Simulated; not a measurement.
# CuH6BrN2: the cost of one run

Computed with an electronic-structure code (DFT, PBE, plane-wave PAW, default files, scalar-relativistic, as far as a step names no other, unless a step's input says otherwise).

## 1. The starting structure

The structure is monoclinic, space group C2/c (No. 15). The conventional cell has a = 6.602 Å, b = 12.879 Å, c = 5.861 Å, α = 90.00°, β = 114.91°, γ = 90.00°. Cu (site symmetry -1) has 2 N at 1.90 Å as nearest neighbours. H (site symmetry 1) is surrounded by 1 N at 1.01 Å. H (site symmetry 1) is surrounded by 1 N at 0.92 Å. H (site symmetry 1) has 1 N at 0.79 Å as nearest neighbours. Around Br (site symmetry 2) lie 6 H at 2.54 to 2.87 Å. 

As a file:

```
Cu H Br N
1.0
     3.30100   -6.43950    0.00000
     3.30100    6.43950    0.00000
    -2.46862    0.00000    5.31575
Cu H Br N
2 12 2 4
Cartesian
  0.0000 0.0000 0.0000
  -1.2343 0.0000 2.6579
  1.2976 -1.5712 1.4565
  4.0701 -1.5712 1.2014
  2.8358 1.5712 3.8592
  0.0633 1.5712 4.1144
  1.7207 -1.6614 0.0478
  3.6470 -1.6614 2.6100
  2.4127 1.6614 5.2679
  0.4864 1.6614 2.7057
  3.8694 4.1728 0.4678
  1.4983 4.1728 2.1901
  0.2640 -4.1728 4.8480
  2.6351 -4.1728 3.1257
  2.6838 1.7057 1.3289
  1.4495 -1.7057 3.9868
  0.9320 -1.5700 0.5193
  4.4357 -1.5700 2.1385
  3.2014 1.5700 4.7964
  -0.3023 1.5700 3.1772
```

## 2. First run, atoms as given

The input, input.yaml:

```yaml
crystal:
  lattice:
    - [3.301, -6.4395, 0.0]
    - [3.301, 6.4395, 0.0]
    - [-2.4686187139, 0.0, 5.3157541935]
  atoms:
    - { symbol: Cu, position: [0.0, 0.0, 0.0] }
    - { symbol: Cu, position: [0.0, 0.0, 0.5] }
    - { symbol: H, position: [0.421, 0.177, 0.274] }
    - { symbol: H, position: [0.823, 0.579, 0.226] }
    - { symbol: H, position: [0.579, 0.823, 0.726] }
    - { symbol: H, position: [0.177, 0.421, 0.774] }
    - { symbol: H, position: [0.393, 0.135, 0.009] }
    - { symbol: H, position: [0.865, 0.607, 0.491] }
    - { symbol: H, position: [0.607, 0.865, 0.991] }
    - { symbol: H, position: [0.135, 0.393, 0.509] }
    - { symbol: H, position: [0.295, 0.943, 0.088] }
    - { symbol: H, position: [0.057, 0.705, 0.412] }
    - { symbol: H, position: [0.705, 0.057, 0.912] }
    - { symbol: H, position: [0.943, 0.295, 0.588] }
    - { symbol: Br, position: [0.36756, 0.63244, 0.25] }
    - { symbol: Br, position: [0.63244, 0.36756, 0.75] }
    - { symbol: "N", position: [0.2996, 0.0558, 0.0977] }
    - { symbol: "N", position: [0.9442, 0.7004, 0.4023] }
    - { symbol: "N", position: [0.7004, 0.9442, 0.9023] }
    - { symbol: "N", position: [0.0558, 0.2996, 0.5977] }
kpoints:
  mp_grid: { grid: [5, 5, 5] }
scf:
  occupations: { method: fermi_dirac, width: 0.02 }
hamiltonian:
  xc: pbe
  pseudopotentials: { kind: paw }
output:
  forces: true
  stress: true
  populations: true
  efg:
    quadrupole_moments_barn: { Cu: -0.22, H: 0.00285783, Br: 0.2579, "N": 0.02044 }
    contact_densities: true
```

The run is started by

```
$ dft run input.yaml --threads 1 --pin off --max-ram 3072MiB --backend cpu --events-out ev --progress --plain --runs-dir out
```

**Question.** How long does this run take on 1 thread of AMD EPYC 7R13 (Zen 3), shared host, and how much memory does it need?

About 32 s, with a peak of 0.81 GiB.
